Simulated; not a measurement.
# MgF2: stress in a strained cell, part 2 of 2

Aim: deform MgF2 (equal xy, yz and zx engineering shear strains of +2 %) and compute stress, forces and field gradients with LAPW, PAW and all-electron datasets made for the crystal.

DFT LDA; a database cell (COD). «Crystal datasets» are all-electron PAW datasets made for this crystal.

## (5) Datasets made for this crystal

The input, input.yaml:

```yaml
crystal:
  lattice:
    - [4.6213, 0.046213, 0.046213]
    - [0.046213, 4.6213, 0.046213]
    - [0.030159, 0.030159, 3.0159]
  atoms:
    - { symbol: Mg, position: [0.0, 0.0, 0.0] }
    - { symbol: Mg, position: [0.5, 0.5, 0.5] }
    - { symbol: F, position: [0.3028, 0.3028, 0.0] }
    - { symbol: F, position: [0.1972, 0.8028, 0.5] }
    - { symbol: F, position: [0.6972, 0.6972, 0.0] }
    - { symbol: F, position: [0.8028, 0.1972, 0.5] }
kpoints:
  mp_grid: { grid: [5, 5, 7] }
scf:
  occupations: { method: fermi_dirac, width: 0.02 }
hamiltonian:
  xc: lda
  pseudopotentials: { kind: all_electron, datasets: crystal }
output:
  forces: true
  stress: true
  eigenvalues: true
  efg: { contact_densities: true }
```

Launch:

```
> dft run input.yaml --threads 2 --pin off --max-ram 8192MiB --backend cpu --events-out ev --progress --plain --runs-dir out
```

The program printed:

```text
hamiltonian.pseudopotentials.datasets: crystal makes datasets for this crystal and solves the spheres of its atoms anew in each pass: cutoff 400.0 eV, the density's 2000.0 eV; for an error of 0.50 meV an atom under PBE, 3.0 meV for the cell; an energy difference from a run of another recipe may be off by several times the error for the cell, under r2SCAN by more, where some 0.1 meV an atom stays at smaller errors; F in spheres of 0.963 Å, 7 of its electrons in bands; Mg in spheres of 0.990 Å, 10 of its electrons in bands
Engine: dft
Pseudopotentials: kind: all_electron
Pseudopotential: Mg, paw, valence charge 10, recommended cutoff 400 eV (normal), Koelling and Harmon's equation, gaussian nucleus
Pseudopotential: F, paw, valence charge 7, recommended cutoff 400 eV (normal), Koelling and Harmon's equation, gaussian nucleus
Functional definition: SPW92
  exchange = slater_x
  correlation = pw_c
Crystal: 6 atoms, lattice volume = 64.390 Å³
Basis set: ecut = 400 eV, 1173 PW (Γ)
Bands: 30, of which v1, the nominal top of the filled ones, is band 24 counted from 1 (23 counted from 0)
Symmetry: 4 space group operations
Space group: C2/m (ITA 12), of the structure as read, at distance tolerance 4.0e-5 Å
k-points: 54 of 175
Non-local potential: Mg, projectors of the file, l = 0: 2, l = 1: 2
Non-local potential: F, projectors of the file, l = 0: 2, l = 1: 2
PAW form: soft (Blöchl's): semilocal exchange-correlation on the pseudo side does not see the compensation charge
PAW one-centre angular grid: Mg, 110 points (default); XC on its mesh's 1905 points in the sphere
PAW one-centre angular grid: F, 110 points (default); XC on its mesh's 1917 points in the sphere
Initial density: superposition of atomic densities (neutral atoms: chi_scale 0, normalization atom)
Initial wavefunctions: pseudopotential atomic-orbital guess
Functional: x = slater, c = lda
iter 1 solved again at ethr=1.47e-2 eV; its pass at ethr=1.00e-1 eV (dr2=7.06e0 eV) is discarded
SCF iter   1: F=—  HF=-21687.924903 eV  |F-HF|=—  |Δ(HF+E_count)|=         —  Δρ=1.14e-1  dr2=6.97e0  ethr=1.47e-2  ⟨swp⟩=3.1  Hψ=8330  notcnv=0
preconditioner: auto → Resta (q_TF=auto, 2.598 Å⁻¹)  ε∞=2.6  [insulator: Δε(μ)=8.481 eV  Ē_g=20.738 eV  σ=0.020 eV  W_gap=1.00  n_scr=18 (ndim 8)  ℏωp=26.2 eV  f_vac=0.000  D(μ)=0.00/eV (n_scr^D=0)  ε∞_Penn≈2.6]
iter 2 solved again at ethr=6.08e-4 eV; its pass at ethr=1.45e-2 eV (dr2=2.92e-1 eV) is discarded
SCF iter   2: F=—  HF=-21685.946911 eV  |F-HF|=—  |Δ(HF+E_count)|=    1.98e0  Δρ=3.05e-2  dr2=2.92e-1  ethr=6.08e-4  ⟨swp⟩=3.3  Hψ=7459  notcnv=0  defer=31
SCF iter   3: F=—  HF=-21685.837722 eV  |F-HF|=—  |Δ(HF+E_count)|=   1.09e-1  Δρ=1.56e-2  dr2=1.34e-1  ethr=6.08e-4  ⟨swp⟩=2.5  Hψ=3267  notcnv=0  defer=17
SCF iter   4: F=—  HF=-21685.807704 eV  |F-HF|=—  |Δ(HF+E_count)|=   3.00e-2  Δρ=3.58e-3  dr2=3.02e-3  ethr=2.79e-4  ⟨swp⟩=3.3  Hψ=3876  notcnv=0  defer=22
SCF iter   5: F=—  HF=-21685.815512 eV  |F-HF|=—  |Δ(HF+E_count)|=   7.81e-3  Δρ=9.97e-4  dr2=2.92e-4  ethr=6.29e-6  ⟨swp⟩=3.7  Hψ=4729  notcnv=0  defer=19
SCF iter   6: F=—  HF=-21685.815537 eV  |F-HF|=—  |Δ(HF+E_count)|=   2.47e-5  Δρ=9.08e-4  dr2=3.07e-4  ethr=6.08e-7  ⟨swp⟩=3.3  Hψ=3996  notcnv=0  defer=7
SCF iter   7: F=—  HF=-21685.815421 eV  |F-HF|=—  |Δ(HF+E_count)|=   1.16e-4  Δρ=1.29e-4  dr2=4.62e-6  ethr=6.08e-7  ⟨swp⟩=3.1  Hψ=3586  notcnv=0  defer=5
SCF iter   8: F=-21685.815421 eV  HF=-21685.815421 eV  |F-HF|=5.02e-10  |Δ(HF+E_count)|=   2.89e-8  Δρ=1.27e-5  dr2=9.69e-8  ethr=9.63e-9  ⟨swp⟩=3.1  Hψ=3568  notcnv=0  defer=5
SCF 1 converged in 8 iterations: F = -21685.815439 eV  dr2 = 9.69e-8
  Residual-converged pass: ⟨swp⟩=4.0  Hψ=4361  notcnv=0  max |occ|·‖R‖ = 6.6e-6 eV (tolerance 6.7e-6 eV)  dr2=9.67e-8  dr2_onsite=1.65e-8  max |Δocc| = 0.0e0
SCF converged after 8 iterations
Free energy (F): -21685.815439 eV
Harris-Foulkes:  -21685.815439 eV  (|F-HF|=5.02e-10)
Internal energy: -21685.815439 eV  (E = F + TS)
E sigma→0 (E₀):  -21685.815439 eV
Past the cutoff: the bands carry plane waves up to 1.75 times it, of which those up to 1.5 times it add -0.000593 eV an atom, each by itself; the spheres take 0.000405 eV an atom off the energy for waves past 1.75 times it
By the cutoff:   a pressure is off by up to 0.011 GPa (1.2 times the spheres' own share and the shells' term, over an atom's volume, and 0.004 GPa: a bound that held against runs at twice the plane waves)
Past the cutoffs: a stress includes 0.0057 GPa for waves and charges beyond them, in addition to the slope of what the spheres take
In the spheres:  the bands' charges fall short by 5.7e-7 e at most (sound up to 1e-3)
Fermi energy:    5.437750 eV
--- Per-component energies (eV) ---
  The terms above E_closure are by the made datasets' own strengths, without shells solved beside the bands.
--- Forces (eV/Å), atoms counted from 1 ---
  atom   1  Mg     0.00000000     0.00000000     0.00000000
  atom   2  Mg     0.00000000    -0.00000000     0.00000000
  atom   3  F      0.01079851     0.01079851     0.10233984
  atom   4  F     -0.03193413     0.03193413    -0.00000000
  atom   5  F     -0.01079851    -0.01079851    -0.10233984
  atom   6  F      0.03193413    -0.03193413     0.00000000
  max |Σ_I F_I| component: 6.94e-18 eV/Å
--- Stress (GPa, compression-positive) ---
       -3.243824      -1.892028      -1.248071
       -1.892028      -3.243824      -1.248071
       -1.248071      -1.248071      -1.986129
  P = ⅓ Tr σ = -2.8246 GPa (-28.246 kbar)
--- PAW observables at the nuclei: V_zz in 10²¹ V/m², potentials from the cell's mean, atoms counted from 1 ---
  atom   1  Mg V_zz =    -0.662588   η = 0.4821   by run symmetry: allowed
            electrostatic potential = -1097.926484 V   contact ρ = 7716.800208 e/Å³
  atom   2  Mg V_zz =    +0.907932   η = 0.0733   by run symmetry: allowed
            electrostatic potential = -1098.000826 V   contact ρ = 7716.854731 e/Å³
  atom   3  F  V_zz =    -4.920941   η = 0.4624   by run symmetry: allowed
            electrostatic potential = -733.608113 V   contact ρ = 3084.198594 e/Å³
  atom   4  F  V_zz =    -4.831608   η = 0.3047   by run symmetry: allowed
            electrostatic potential = -733.504259 V   contact ρ = 3084.092898 e/Å³
  atom   5  F  V_zz =    -4.920941   η = 0.4624   by run symmetry: allowed
            electrostatic potential = -733.608113 V   contact ρ = 3084.198594 e/Å³
  atom   6  F  V_zz =    -4.831608   η = 0.3047   by run symmetry: allowed
            electrostatic potential = -733.504259 V   contact ρ = 3084.092898 e/Å³
--- Band table (eV; the first three rows and the last of 54) ---
  k-point 0: bands = ["-67.9282", "-67.8643", "-35.3780", "-35.3600", "-35.3510", "-35.3062", "-35.2988", "-35.2897", "-18.4569", "-17.6219", "-17.4759", "-17.4652", "-2.2473", "-0.6550", "-0.2382", "-0.1794", "0.0682", "0.0855", "0.6601", "0.8470", "1.2721", "1.6385", "1.6918", "2.0002", "8.8746", "13.9391", "13.9917"]
  k-point 1: bands = ["-67.9276", "-67.8637", "-35.3754", "-35.3637", "-35.3567", "-35.3046", "-35.2993", "-35.2983", "-18.3738", "-17.6090", "-17.4736", "-17.4598", "-2.1112", "-0.5086", "-0.1920", "-0.1250", "-0.1032", "-0.0043", "0.4764", "0.6492", "0.8749", "1.5601", "1.6263", "1.8979", "9.4905", "14.4007", "14.4534"]
  k-point 2: bands = ["-67.9263", "-67.8625", "-35.3856", "-35.3695", "-35.3557", "-35.3219", "-35.2997", "-35.2974", "-18.1584", "-17.5796", "-17.5126", "-17.4302", "-1.7518", "-0.5524", "-0.2839", "-0.1460", "-0.1011", "-0.0413", "0.1245", "0.2695", "0.3332", "1.3460", "1.4466", "1.5883", "10.9593", "15.4736", "15.5208"]
  k-point 53: bands = ["-67.9253", "-67.8615", "-35.4042", "-35.3649", "-35.3543", "-35.3394", "-35.2967", "-35.2963", "-17.7954", "-17.6518", "-17.5806", "-17.4501", "-1.8264", "-1.7670", "-1.0864", "-1.0465", "0.0897", "0.4392", "0.5628", "0.7368", "1.2240", "1.3268", "1.4629", "1.4871", "14.2067", "14.9135", "15.0116"]
```

It took 9.7 s on 2 threads of Intel Xeon Platinum 8488C (Sapphire Rapids), shared host; peak memory 0.77 GiB.

Result: pressure -2.82 GPa; gap on the k mesh 6.87 eV (an odd mesh misses the zone boundary); largest force 0.103 eV/Å; Vzz Mg1 -0.66 (η = 0.48), Mg2 0.91 (η = 0.07), F3 -4.92 (η = 0.46), F4 -4.83 (η = 0.30) (10²¹ V/m²).

## (6) Side by side

Stress (GPa, compression positive):

```
          method     xx     yy     zz     yz     xz     xy
            LAPW  -3.24  -3.24  -1.98  -1.25  -1.25  -1.89
             PAW  -3.37  -3.37  -2.15  -1.25  -1.25  -1.89
crystal datasets  -3.24  -3.24  -1.99  -1.25  -1.25  -1.89
```

Forces (eV/Å):

```
atom  LAPW x  LAPW y  LAPW z   PAW x   PAW y   PAW z  crystal datasets x  crystal datasets y  crystal datasets z
 Mg1   0.000   0.000   0.000   0.000   0.000   0.000               0.000               0.000               0.000
 Mg2   0.000   0.000   0.000   0.000   0.000   0.000               0.000               0.000               0.000
  F3   0.011   0.011   0.102   0.013   0.013   0.101               0.011               0.011               0.102
  F4  -0.032   0.032   0.000  -0.033   0.033   0.000              -0.032               0.032               0.000
  F5  -0.011  -0.011  -0.102  -0.013  -0.013  -0.101              -0.011              -0.011              -0.102
  F6   0.032  -0.032   0.000   0.033  -0.033   0.000               0.032              -0.032               0.000
```

| method | pressure (GPa) | gap on the k mesh (eV) | largest force (eV/Å) | Vzz Mg1 (10²¹ V/m²) | Vzz Mg2 (10²¹ V/m²) | Vzz F3 (10²¹ V/m²) | SCF cycles, all passes |
| --- | --- | --- | --- | --- | --- | --- | --- |
| LAPW | -2.82 | 6.87 | 0.103 | – | – | – | 8 |
| PAW | -2.96 | 6.89 | 0.102 | -0.63 | 0.87 | -4.97 | 7 |
| crystal datasets | -2.82 | 6.87 | 0.103 | -0.66 | 0.91 | -4.92 | 8 |

## (7) What came out

The summary covers parts 1 to 2.

```
                                 quantity                                              value
                                 pressure  LAPW -2.82, PAW -2.96, crystal datasets -2.82 GPa
largest shear or deviatoric stress (LAPW)                                           1.89 GPa
```

**Reading.** The largest part of the stress beyond the pressure is 1.89 GPa in size, in the xy component; the atoms are carried along and not relaxed. No run of the undeformed cell stands beside it, so the pressure holds what the given cell had before the change. PAW: stress within 0.17 GPa of LAPW, forces within 2 meV/Å. Crystal datasets: stress within 0.01 GPa of LAPW, forces within 1 meV/Å.
